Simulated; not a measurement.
# CH6BPSi: one molecule under many settings, part 2 of 2

Gaussian basis; the settings change from run to run. Earlier steps stand in the parts before.

## 6. B3LYP5/ANO-RCC-VTZP

Contents of in.yaml:

```yaml
crystal:
  periodic: [false, false, false]
  atoms:
    - {symbol: P, position_ang: [-1.940280, 0.740247, -0.967695]}
    - {symbol: B, position_ang: [-0.551606, 0.045427, 0.042627]}
    - {symbol: C, position_ang: [0.411976, -1.138375, 0.030846]}
    - {symbol: Si, position_ang: [1.017659, 0.326446, 1.130196]}
    - {symbol: H, position_ang: [-1.667034, 0.258837, -2.270478]}
    - {symbol: H, position_ang: [-1.546074, 2.084566, -1.141750]}
    - {symbol: H, position_ang: [0.761019, -1.611636, -0.883936]}
    - {symbol: H, position_ang: [0.315260, -1.868442, 0.840847]}
    - {symbol: H, position_ang: [2.076780, 1.275908, 0.709140]}
    - {symbol: H, position_ang: [1.205500, -0.164079, 2.513103]}
basis:
  gaussian: {orbitals: ANO-RCC-VTZP}
hamiltonian: {xc: {name: B3LYP5}}
output: {forces: true}
```

Started as:

```sh
> dft run in.yaml --threads 2 --pin off --events-out ev --progress --plain --max-ram 4352MiB
```

The log of the run:

```text
Functional definition: B3LYP5
  name "B3LYP5"
  cite "Stephens, Devlin, Chabalowski & Frisch, J. Phys. Chem. 98, 11623 (1994) doi:10.1021/j100096a001"
  cite "Becke, Phys. Rev. A 38, 3098 (1988) doi:10.1103/PhysRevA.38.3098"
  cite "Lee, Yang & Parr, Phys. Rev. B 37, 785 (1988) doi:10.1103/PhysRevB.37.785"
  cite "Vosko, Wilk & Nusair, Can. J. Phys. 58, 1200 (1980) doi:10.1139/p80-159"
  parameter a0 = 0.2
  parameter ax = 0.72
  parameter ac = 0.81
  exchange = (1 - a0 - ax)*slater_x + ax*b88_x + a0*exact_x
  correlation = (1 - ac)*vwn5_c + ac*lyp_c
1534 factors; their error is unknown
mean field evaluation 1: about -19004.2872 eV, gradient 6.0e1 eV
mean field evaluation 2: about -18986.9986 eV, gradient 9.0e1 eV
mean field evaluation 4: about -19013.1584 eV, gradient 6.3e0 eV
mean field evaluation 8: about -19013.3823 eV, gradient 1.6e-1 eV
mean field evaluation 16: about -19013.3823 eV, gradient 1.1e-5 eV
mean field -19013.38230808 eV, -698.7289120885 hartree, gradient 1.1e-5 eV, S^2 0.000000; 0 other end points of the search recorded, 0 dependent functions left out
the calculation of the forces begins
reference -19013.38263072 eV, -698.7289239452 hartree; 23, 23 occupied and 189, 189 virtual orbitals, 1534 factors
Total energy: -19013.38263072 eV, -698.7289239452 hartree
Relativity: scalar
Atom 0 at    -1.940280     0.740247    -0.967695 Å, force    -0.132483     0.071691    -0.094887 eV/Å
Atom 1 at    -0.551606     0.045427     0.042627 Å, force     0.083903    -0.087679     0.024422 eV/Å
Atom 2 at     0.411976    -1.138375     0.030846 Å, force    -0.066582    -0.206141    -0.039827 eV/Å
Atom 3 at     1.017659     0.326446     1.130196 Å, force     0.169703     0.191566     0.206376 eV/Å
Atom 4 at    -1.667034     0.258837    -2.270478 Å, force    -0.006366     0.015554     0.001807 eV/Å
Atom 5 at    -1.546074     2.084566    -1.141750 Å, force    -0.012372    -0.011187    -0.013629 eV/Å
Atom 6 at     0.761019    -1.611636    -0.883936 Å, force    -0.016374     0.019188     0.049299 eV/Å
Atom 7 at     0.315260    -1.868442     0.840847 Å, force     0.006125     0.019330    -0.096182 eV/Å
Atom 8 at     2.076780     1.275908     0.709140 Å, force    -0.036656    -0.046647     0.031207 eV/Å
Atom 9 at     1.205500    -0.164079     2.513103 Å, force     0.011101     0.034324    -0.068587 eV/Å
Dipole moment:     0.131087    -0.056742    -0.059158 e Å
```

Wall time 24 s (2 threads of Arm Neoverse N1, shared host); peak memory 0.75 GiB.

Largest force 0.329 eV/Å, dipole 0.74 D.

## 7. r2SCAN/6-31G

Options: coordinates scaled by 1.12, D3(BJ) with three-body dispersion, the search for lower states set to off.

Contents of in.yaml:

```yaml
crystal:
  periodic: [false, false, false]
  atoms:
    - {symbol: P, position_ang: [-2.173113, 0.829077, -1.083818]}
    - {symbol: B, position_ang: [-0.617799, 0.050878, 0.047742]}
    - {symbol: C, position_ang: [0.461413, -1.274980, 0.034547]}
    - {symbol: Si, position_ang: [1.139778, 0.365619, 1.265820]}
    - {symbol: H, position_ang: [-1.867078, 0.289897, -2.542936]}
    - {symbol: H, position_ang: [-1.731603, 2.334714, -1.278760]}
    - {symbol: H, position_ang: [0.852341, -1.805033, -0.990008]}
    - {symbol: H, position_ang: [0.353091, -2.092655, 0.941749]}
    - {symbol: H, position_ang: [2.325994, 1.429017, 0.794237]}
    - {symbol: H, position_ang: [1.350160, -0.183768, 2.814676]}
basis:
  gaussian: {orbitals: 6-31G}
hamiltonian: {xc: {name: r2SCAN}, dispersion: d3bjatm}
scf: {lower_state_search: off}
```

Same command.

The log of the run:

```text
Functional definition: r2SCAN
  name "r2SCAN"
  cite "Furness, Kaplan, Ning, Perdew & Sun, J. Phys. Chem. Lett. 11, 8208 (2020) doi:10.1021/acs.jpclett.0c02405"
  cite "Furness, Kaplan, Ning, Perdew & Sun, J. Phys. Chem. Lett. 11, 9248 (2020) doi:10.1021/acs.jpclett.0c03077"
  parent r2scan
  parameter k0 = 0.174
  parameter k1 = 0.065
  parameter a1 = 4.9479
  exchange = r2scan_x(k0 = k0, k1 = k1, a1 = a1)
  correlation = r2scan_c
these checks for a lower state are left out or cut short: stability, starts, cluster_reference, orbital_swaps, neighbouring_geometries, increment
725 factors; integrals over basis functions are off by at most 2.6e-4 eV
mean field evaluation 1: about -18964.1465 eV, gradient 3.8e1 eV
mean field evaluation 2: about -18952.7655 eV, gradient 6.4e1 eV
mean field evaluation 4: about -18967.9696 eV, gradient 5.6e0 eV
mean field evaluation 8: about -18968.0900 eV, gradient 3.7e-1 eV
mean field evaluation 16: about -18968.0906 eV, gradient 5.2e-5 eV
mean field -18968.09062933 eV, -697.0644735942 hartree, gradient 1.5e-6 eV, S^2 0.000000; 0 other end points of the search recorded, 0 dependent functions left out
reference -18968.09063987 eV, -697.0644739814 hartree; 23, 23 occupied and 33, 33 virtual orbitals, 725 factors
Total energy: -18968.15362731 eV, -697.0667887274 hartree
Checks for a lower state left out: stability, starts, cluster_reference, orbital_swaps, neighbouring_geometries, increment
```

It took 2.3 s on 2 threads of Arm Neoverse N1, shared host.

## 8. RPBE/aug-cc-pVTZ

This run has charge -1, multiplicity 2.

Contents of in.yaml:

```yaml
crystal:
  periodic: [false, false, false]
  atoms:
    - {symbol: P, position_ang: [-1.940280, 0.740247, -0.967695]}
    - {symbol: B, position_ang: [-0.551606, 0.045427, 0.042627]}
    - {symbol: C, position_ang: [0.411976, -1.138375, 0.030846]}
    - {symbol: Si, position_ang: [1.017659, 0.326446, 1.130196]}
    - {symbol: H, position_ang: [-1.667034, 0.258837, -2.270478]}
    - {symbol: H, position_ang: [-1.546074, 2.084566, -1.141750]}
    - {symbol: H, position_ang: [0.761019, -1.611636, -0.883936]}
    - {symbol: H, position_ang: [0.315260, -1.868442, 0.840847]}
    - {symbol: H, position_ang: [2.076780, 1.275908, 0.709140]}
    - {symbol: H, position_ang: [1.205500, -0.164079, 2.513103]}
basis:
  gaussian: {orbitals: aug-cc-pVTZ}
total_charge: -1
magnetization: {spin_polarized: true, initial_magnetization: 1}
hamiltonian: {xc: {name: RPBE}}
```

The command is unchanged.

The log of the run:

```text
Functional definition: RPBE
  name "RPBE"
  cite "Hammer, Hansen & Nørskov, Phys. Rev. B 59, 7413 (1999) doi:10.1103/PhysRevB.59.7413"
  cite "Perdew, Burke & Ernzerhof, Phys. Rev. Lett. 77, 3865 (1996) doi:10.1103/PhysRevLett.77.3865"
  parameter kappa = 0.804
  parameter beta = 0.06672455060314922
  exchange = rpbe_x(kappa = kappa, mu = beta*pi^2/3)
  correlation = pbe_c(beta = beta)
1481 factors; their error is unknown
mean field evaluation 1: about -18965.0165 eV, gradient 4.4e1 eV
mean field evaluation 2: about -18850.6844 eV, gradient 1.1e2 eV
mean field evaluation 4: about -18973.2926 eV, gradient 1.9e1 eV
mean field evaluation 8: about -18976.1738 eV, gradient 1.4e-1 eV
mean field evaluation 16: about -18976.1397 eV, gradient 9.7e-3 eV
mean field evaluation 32: about -18976.1397 eV, gradient 1.1e-5 eV
mean field evaluation 64: about -18975.9471 eV, gradient 1.1e0 eV
mean field -18976.13968264 eV, -697.3602708475 hartree, gradient 1.1e-5 eV, S^2 0.755547; 10 other end points of the search recorded, 0 dependent functions left out
reference -18976.13974774 eV, -697.3602732398 hartree; 24, 23 occupied and 306, 307 virtual orbitals, 1481 factors
Total energy: -18976.13974774 eV, -697.3602732398 hartree
```

Run time: 82 s. Hardware: 2 threads of Arm Neoverse N1, shared host; peak memory 1.7 GiB.

⟨S²⟩ 0.756.

## 9. RPA/def2-mTZVPP

Changes to in.yaml since step 8:

```diff
@@ -14,5 +14,4 @@
 basis:
-  gaussian: {orbitals: aug-cc-pVTZ}
-total_charge: -1
-magnetization: {spin_polarized: true, initial_magnetization: 1}
-hamiltonian: {xc: {name: RPBE}}
+  gaussian: {orbitals: def2-mTZVPP}
+hamiltonian: {xc: {name: PBE0}}
+correlation: {method: rpa}
```

Same command.

The log of the run:

```text
Functional definition: PBE0
  name "PBE0"
  cite "Adamo & Barone, J. Chem. Phys. 110, 6158 (1999) doi:10.1063/1.478522"
  cite "Perdew, Burke & Ernzerhof, Phys. Rev. Lett. 77, 3865 (1996) doi:10.1103/PhysRevLett.77.3865"
  parent pbe
  parameter a = 0.25
  parameter kappa = 0.804
  parameter beta = 0.06672455060314922
  exchange = (1 - a)*pbe_x(kappa = kappa, mu = beta*pi^2/3) + a*exact_x
  correlation = pbe_c(beta = beta)
1146 factors; integrals over basis functions are off by at most 1.4e-3 eV
mean field evaluation 1: about -18959.1493 eV, gradient 5.6e1 eV
mean field evaluation 2: about -18959.2352 eV, gradient 5.6e1 eV
mean field evaluation 4: about -18967.1332 eV, gradient 6.7e0 eV
mean field evaluation 8: about -18967.3063 eV, gradient 8.4e-1 eV
mean field evaluation 16: about -18967.3084 eV, gradient 1.8e-4 eV
mean field -18967.30843838 eV, -697.0357286069 hartree, gradient 8.7e-6 eV, S^2 0.000000; 0 other end points of the search recorded, 0 dependent functions left out
12 core orbitals not correlated: weight in the atoms' cores, before any rotation towards them, 1.000 or more for the frozen orbitals, at most 0.000 for the correlated occupied ones
reference -18929.51318224 eV, -695.6467785625 hartree; 11, 11 occupied and 99, 99 virtual orbitals, 1146 factors
Total energy: -18949.91090115 eV, -696.3963809062 hartree
```

Run time: 6.5 s. Hardware: 2 threads of Arm Neoverse N1, shared host.

## 10. PBE/def2-TZVPP

Set apart from the defaults: charge -1, multiplicity 2, density fitting with cc-pVTZ-jkfit, D4 dispersion.

Changes to in.yaml since step 9:

```diff
@@ -14,4 +14,6 @@
 basis:
-  gaussian: {orbitals: def2-mTZVPP}
-hamiltonian: {xc: {name: PBE0}}
-correlation: {method: rpa}
+  gaussian: {orbitals: def2-TZVPP, fitting: {mean_field: cc-pVTZ-jkfit}}
+total_charge: -1
+magnetization: {spin_polarized: true, initial_magnetization: 1}
+hamiltonian: {xc: {name: PBE}, dispersion: d4}
+output: {forces: true}
```

The command is unchanged.

The log of the run:

```text
Functional definition: PBE
  name "PBE"
  cite "Perdew, Burke & Ernzerhof, Phys. Rev. Lett. 77, 3865 (1996) doi:10.1103/PhysRevLett.77.3865"
  parent pbe
  parameter kappa = 0.804
  parameter beta = 0.06672455060314922
  exchange = pbe_x(kappa = kappa, mu = beta*pi^2/3)
  correlation = pbe_c(beta = beta)
580 factors; integrals over basis functions are off by at most 1.2e0 eV
mean field evaluation 1: about -18957.0006 eV, gradient 4.0e1 eV
mean field evaluation 2: about -18904.9724 eV, gradient 9.1e1 eV
mean field evaluation 4: about -18965.5171 eV, gradient 8.9e0 eV
mean field evaluation 8: about -18965.9817 eV, gradient 2.1e-1 eV
mean field evaluation 16: about -18965.9820 eV, gradient 1.1e-4 eV
mean field -18965.98202839 eV, -696.9869839389 hartree, gradient 1.3e-5 eV, S^2 0.754764; 2 other end points of the search recorded, 0 dependent functions left out
the calculation of the forces begins
reference -18965.98207239 eV, -696.9869855559 hartree; 24, 23 occupied and 206, 207 virtual orbitals, 580 factors
Total energy: -18966.25007889 eV, -696.9968346132 hartree
Atom 0 at    -1.940280     0.740247    -0.967695 Å, force    -0.933801    -0.229951     0.665383 eV/Å
Atom 1 at    -0.551606     0.045427     0.042627 Å, force    -0.320380     0.545989     0.712766 eV/Å
Atom 2 at     0.411976    -1.138375     0.030846 Å, force     0.395609    -0.322723     0.407777 eV/Å
Atom 3 at     1.017659     0.326446     1.130196 Å, force    -0.757453     0.250635    -0.955121 eV/Å
Atom 4 at    -1.667034     0.258837    -2.270478 Å, force     0.244042     0.038547    -0.699211 eV/Å
Atom 5 at    -1.546074     2.084566    -1.141750 Å, force     0.175527     0.474444    -0.352519 eV/Å
Atom 6 at     0.761019    -1.611636    -0.883936 Å, force     0.537673    -0.089861    -0.366771 eV/Å
Atom 7 at     0.315260    -1.868442     0.840847 Å, force    -0.192372    -0.704589    -0.025887 eV/Å
Atom 8 at     2.076780     1.275908     0.709140 Å, force     0.603736     0.027825     0.034063 eV/Å
Atom 9 at     1.205500    -0.164079     2.513103 Å, force     0.247419     0.009685     0.579520 eV/Å
Dipole moment:     0.129276    -0.041500    -0.157734 e Å
```

It took 12 s on 2 threads of Arm Neoverse N1, shared host; peak memory 0.36 GiB.

Largest force 1.245 eV/Å, ⟨S²⟩ 0.755.

## 11. The runs in one table

```csv
level,charge,multiplicity,geometry,functions,energy (eV),time
B3LYP5/6-31G*,0,3,relaxed,80,-18968.270,20 s
BHLYP/6-31G*,0,1,"relaxed, point charge",80,-18973.482,2.7 s
PBEsol/def2-TZVPP,0,1,shaken,230,-18926.616,9 s
r2SCANh/cc-pVTZ,1,2,shaken,212,-18999.450,27 s
B3LYP5/ANO-RCC-VTZP,0,1,relaxed,212,-19013.383,24 s
r2SCAN/6-31G,0,1,scaled,56,-18968.154,2.3 s
RPBE/aug-cc-pVTZ,-1,2,relaxed,330,-18976.140,82 s
RPA/def2-mTZVPP,0,1,relaxed,122,-18949.911,6.5 s
PBE/def2-TZVPP,-1,2,relaxed,230,-18966.250,12 s
```

## 12. Summary of results

This closing draws on all 2 parts.

| quantity | value |
| --- | --- |
| runs | 9 |
| quickest | r2SCAN/6-31G, 2.3 s |
| slowest | RPBE/aug-cc-pVTZ, 82 s |
| spread of total energies, same state and geometry | 63.5 eV |

What this shows: RPBE/aug-cc-pVTZ took 36 times as long as r2SCAN/6-31G. The jobs differ in tasks and options as well as level. The totals spread over 63 eV; they can't be compared across methods or bases. Some of these runs are scalar-relativistic and others not, which shifts the totals of all-electron atoms past neon by eV; core potentials, where a basis has them, take the core out of the total altogether. At the PBE0-D4/def2-TZVP geometry and in the same state, runs without warnings or point charges leave forces up to 0.33 eV/Å (B3LYP5/ANO-RCC-VTZP).
